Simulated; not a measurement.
# C₂H₆AlB: single points with varied inputs, part 2 of 2

Gaussian basis; the settings change from run to run. The steps go on from the part before.

## (9) SVWN5/6-31++G**

Options: unrestricted orbitals, atoms shaken by 0.03 Å.

in.yaml reads:

```yaml
crystal:
  periodic: [false, false, false]
  atoms:
    - {symbol: C, position_ang: [-1.455601, 0.837717, -0.375703]}
    - {symbol: B, position_ang: [-0.095482, 0.205019, -0.156776]}
    - {symbol: C, position_ang: [0.448938, -0.846461, 0.700977]}
    - {symbol: Al, position_ang: [1.854235, 0.100297, -0.511104]}
    - {symbol: H, position_ang: [-1.742720, 0.661485, -1.402676]}
    - {symbol: H, position_ang: [-1.462705, 1.948623, -0.179107]}
    - {symbol: H, position_ang: [-2.249939, 0.368438, 0.173015]}
    - {symbol: H, position_ang: [1.502960, -1.302916, 0.813561]}
    - {symbol: H, position_ang: [-0.154308, -1.451194, 1.392198]}
    - {symbol: H, position_ang: [3.373167, -0.462714, -0.398790]}
basis:
  gaussian: {orbitals: "6-31++G**"}
magnetization: {spin_polarized: true, initial_magnetization: 0}
hamiltonian: {xc: {name: SVWN5}}
output: {forces: true}
```

The run is started by

```bash
> dft run in.yaml --threads 2 --pin off --events-out ev --progress --plain --max-ram 4352MiB
```

Output, shortened:

```text
Functional definition: SVWN5
  name "SVWN5"
  cite "Dirac, Proc. Camb. Phil. Soc. 26, 376 (1930) doi:10.1017/S0305004100016108"
  cite "Slater, Phys. Rev. 81, 385 (1951) doi:10.1103/PhysRev.81.385"
  cite "Vosko, Wilk & Nusair, Can. J. Phys. 58, 1200 (1980) doi:10.1139/p80-159"
[...]
1158 factors; their error is unknown
[...]
mean field -9386.29272756 eV, -344.9398954802 hartree, gradient 1.9e-5 eV, S^2 0.000000; 0 other end points of the search recorded, 0 dependent functions left out
[...]
reference -9386.29280089 eV, -344.9398981748 hartree; 18, 18 occupied and 98, 98 virtual orbitals, 1158 factors
Total energy: -9386.29280089 eV, -344.9398981748 hartree
Atom 0 at    -1.455601     0.837717    -0.375703 Å, force     0.100686     1.184561    -0.060020 eV/Å
Atom 1 at    -0.095482     0.205019    -0.156776 Å, force     1.015254    -0.125496     0.208133 eV/Å
Atom 2 at     0.448938    -0.846461     0.700977 Å, force     0.733551    -0.627314     0.213136 eV/Å
Atom 3 at     1.854235     0.100297    -0.511104 Å, force     0.110317     0.068805    -0.116234 eV/Å
Atom 4 at    -1.742720     0.661485    -1.402676 Å, force    -0.165146     0.249823    -0.992553 eV/Å
Atom 5 at    -1.462705     1.948623    -0.179107 Å, force    -0.059294    -0.724503    -0.225664 eV/Å
Atom 6 at    -2.249939     0.368438     0.173015 Å, force    -0.741222    -0.393037     0.953556 eV/Å
Atom 7 at     1.502960    -1.302916     0.813561 Å, force    -0.599669     0.407127    -0.204525 eV/Å
Atom 8 at    -0.154308    -1.451194     1.392198 Å, force    -0.180862    -0.058949     0.167380 eV/Å
Atom 9 at     3.373167    -0.462714    -0.398790 Å, force    -0.213616     0.018982     0.056791 eV/Å
Dipole moment:     0.126968    -0.028636    -0.022385 e Å
```

Wall time 2 s (2 threads of Arm Neoverse V1, shared host).

Largest force 1.270 eV/Å, dipole 0.63 D, ⟨S²⟩ 0.000.

## (10) rPW86-PBE/ANO-RCC-VTZP

This run has D3(BJ) dispersion, the search for lower states set to off.

in.yaml reads:

```yaml
crystal:
  periodic: [false, false, false]
  atoms:
    - {symbol: C, position_ang: [-1.463480, 0.806111, -0.400480]}
    - {symbol: B, position_ang: [-0.052337, 0.188922, -0.167449]}
    - {symbol: C, position_ang: [0.466253, -0.871678, 0.702679]}
    - {symbol: Al, position_ang: [1.879094, 0.077559, -0.537873]}
    - {symbol: H, position_ang: [-1.776177, 0.698559, -1.442988]}
    - {symbol: H, position_ang: [-1.467252, 1.878918, -0.187801]}
    - {symbol: H, position_ang: [-2.226327, 0.336477, 0.228904]}
    - {symbol: H, position_ang: [1.498948, -1.267629, 0.820570]}
    - {symbol: H, position_ang: [-0.148066, -1.448461, 1.396563]}
    - {symbol: H, position_ang: [3.372544, -0.449878, -0.409124]}
basis:
  gaussian: {orbitals: ANO-RCC-VTZP}
hamiltonian: {xc: {name: rPW86-PBE}, dispersion: d3bj}
scf: {lower_state_search: off}
output: {forces: true}
```

Same command.

Output, shortened:

```text
Functional definition: rPW86-PBE
  name "rPW86-PBE"
  cite "Murray, Lee & Langreth, J. Chem. Theory Comput. 5, 2754 (2009) doi:10.1021/ct900365q"
  cite "Perdew, Burke & Ernzerhof, Phys. Rev. Lett. 77, 3865 (1996) doi:10.1103/PhysRevLett.77.3865"
  parent pbe
[...]
1403 factors; their error is unknown
[...]
mean field -9472.63197409 eV, -348.1128042671 hartree, gradient 1.0e-6 eV, S^2 0.000000; 0 other end points of the search recorded, 0 dependent functions left out
[...]
reference -9472.63213155 eV, -348.1128100539 hartree; 18, 18 occupied and 190, 190 virtual orbitals, 1403 factors
Total energy: -9472.80555241 eV, -348.1191831529 hartree
Relativity: scalar
Atom 0 at    -1.463480     0.806111    -0.400480 Å, force     0.045313     0.023291    -0.033364 eV/Å
Atom 1 at    -0.052337     0.188922    -0.167449 Å, force    -0.067497    -0.010825     0.027050 eV/Å
Atom 2 at     0.466253    -0.871678     0.702679 Å, force    -0.026496    -0.147034     0.144306 eV/Å
Atom 3 at     1.879094     0.077559    -0.537873 Å, force     0.222384     0.201086    -0.243764 eV/Å
Atom 4 at    -1.776177     0.698559    -1.442988 Å, force    -0.048413     0.003068    -0.086124 eV/Å
Atom 5 at    -1.467252     1.878918    -0.187801 Å, force    -0.024213     0.095175     0.011759 eV/Å
Atom 6 at    -2.226327     0.336477     0.228904 Å, force    -0.072839    -0.039840     0.055413 eV/Å
Atom 7 at     1.498948    -1.267629     0.820570 Å, force    -0.005421    -0.037766     0.037081 eV/Å
Atom 8 at    -0.148066    -1.448461     1.396563 Å, force    -0.063429    -0.048835     0.061677 eV/Å
Atom 9 at     3.372544    -0.449878    -0.409124 Å, force     0.040611    -0.038319     0.025966 eV/Å
Dipole moment:     0.188454     0.003271    -0.049436 e Å
Checks for a lower state left out: stability, starts, cluster_reference, orbital_swaps, neighbouring_geometries, increment
```

Run time: 12 s. Hardware: 2 threads of Arm Neoverse V1, shared host; peak memory 0.35 GiB.

Largest force 0.386 eV/Å, dipole 0.94 D.

## (11) All runs side by side

```
                 level  charge  multiplicity               geometry  functions  energy (eV)     time
       wB97M-V/cc-pVTZ       0             1   shaken, point charge        208    -9440.464      9 s
 PBE-QIDH/x2c-TZVPPall       0             3                relaxed        219    -9444.572  2.8 min
         PBE/def2-SVPD       0             1                 scaled        132    -9429.587    1.4 s
       PBE0-DH/cc-pVDZ      -1             2                 shaken         90    -9430.464     18 s
      BLYP/aug-cc-pVTZ       0             1  relaxed, point charge        326    -9443.620     62 s
    revPBE/def2-mTZVPP       0             1                relaxed        109    -9442.575   0.75 s
           PBE/cc-pVTZ       0             1  relaxed, point charge        208    -9436.933    3.1 s
       SVWN5/6-31++G**       0             1                 shaken        116    -9386.293      2 s
rPW86-PBE/ANO-RCC-VTZP       0             1                relaxed        208    -9472.806     12 s
```

## (12) What came out

What follows sums up all 2 parts.

| quantity | value |
| --- | --- |
| runs | 9 |
| quickest | revPBE/def2-mTZVPP, 0.75 s |
| slowest | PBE-QIDH/x2c-TZVPPall, 2.8 min |
| spread of total energies, same state and geometry | 30.2 eV |

What this shows: Run time spans a factor of 227, from revPBE/def2-mTZVPP to PBE-QIDH/x2c-TZVPPall. The jobs differ in tasks and options as well as level. Total energies at one charge and spin differ by 30 eV between levels, so only differences within one level mean anything. Some of these runs are scalar-relativistic and others not, which shifts the totals of all-electron atoms past neon by eV; core potentials, where a basis has them, take the core out of the total altogether. At the PBE0-D4/def2-TZVP geometry and in the same state, runs without warnings or point charges leave forces up to 0.39 eV/Å (rPW86-PBE/ANO-RCC-VTZP), against 2.7 eV/Å where the atoms were moved.
